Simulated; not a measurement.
Geometry optimisation, DFT PBE-D3(BJ), scalar-relativistic, plane waves, PAW.

Input:

```yaml
crystal:
  lattice:
    - [0.0, 4.1697, 4.1697]
    - [4.1697, 0.0, 4.1697]
    - [4.1697, 4.1697, 0.0]
  atoms:
    - { symbol: Mg, position: [0.0, 0.0, 0.0] }
    - { symbol: O, position: [0.25, 0.25, 0.25] }
    - { symbol: Mg, position: [0.0, 0.0, 0.5] }
    - { symbol: O, position: [0.25, 0.25, 0.75] }
    - { symbol: Mg, position: [0.0, 0.5, 0.0] }
    - { symbol: O, position: [0.25, 0.75, 0.25] }
    - { symbol: Mg, position: [0.0, 0.5, 0.5] }
    - { symbol: O, position: [0.25, 0.75, 0.75] }
    - { symbol: Mg, position: [0.5, 0.0, 0.0] }
    - { symbol: O, position: [0.75, 0.25, 0.25] }
    - { symbol: Mg, position: [0.5, 0.0, 0.5] }
    - { symbol: O, position: [0.75, 0.25, 0.75] }
    - { symbol: Mg, position: [0.5, 0.5, 0.0] }
    - { symbol: O, position: [0.75, 0.75, 0.25] }
    - { symbol: Mg, position: [0.5, 0.5, 0.5] }
    - { symbol: O, position: [0.75, 0.75, 0.75] }
    - { symbol: F, position: [0.62601539, 1.12280368, 0.62742643] }
total_charge: -1
basis:
  ecutwfc: 420.0
kpoints:
  mp_grid: { grid: [2, 2, 2] }
hamiltonian:
  xc: pbe
  dispersion: d3bj
  pseudopotentials: { kind: paw, paw: { folder: soft_1 } }
scf:
  occupations: { method: gaussian, width: 0.05 }
  lower_state_search: "off"
relax:
  f_tol: 0.03
  max_steps: 60
  adjacent_minimum: "off"
output:
  write_density: true
  write_potential: true
  elf: true
  volumetric_format: npy
```

Launched with:

```bash
$ dft run input.yaml --threads 1 --pin off --max-ram 3072MiB --backend cpu --events-out ev --progress --plain --runs-dir out
```

Problem. Where does it end, and by what steps?

Solution. The run converged. Limits of this set-up: coarse k mesh, charged cell in a uniform background, uncorrected. After 8 steps the energy has fallen by 4.224 eV; O16 moved furthest, 0.23 Å.

```tsv
step	energy less start (eV)	largest force component (eV/Å)	accepted
0	0.0000	5.462	yes
1	-3.7474	1.367	yes
2	-4.1597	0.509	yes
3	-4.2142	0.206	yes
4	-4.2140	0.173	no
5	-4.2142	0.206	yes
6	-4.2140	0.172	no
7	-4.2238	0.035	yes
8	-4.2242	0.012	yes
```

```xyz
17
Lattice="0.0000 4.1697 4.1697 4.1697 0.0000 4.1697 4.1697 4.1697 0.0000" Properties=species:S:1:pos:R:3
Mg 0.019 -0.019 0.019
O 2.081 2.089 2.081
Mg 2.071 2.099 0.014
O 4.303 4.036 1.952
Mg 2.066 -0.019 2.065
O 4.174 2.089 4.174
Mg 4.189 2.104 2.066
O 6.250 4.166 4.174
Mg 0.014 2.100 2.070
O 1.952 4.037 4.302
Mg 2.072 4.157 2.071
O 4.304 6.389 4.304
Mg 2.066 2.104 4.189
O 4.174 4.166 6.250
Mg 4.183 4.158 4.182
O 6.120 6.389 6.120
F 7.297 5.215 7.296
```

Whether the end is a true minimum wasn't checked by a vibrational analysis.

Run time: 13 s on 1 thread of AMD EPYC 9R45 96-Core Processor (Zen 5), on a shared host, peak memory 0.5 GiB.
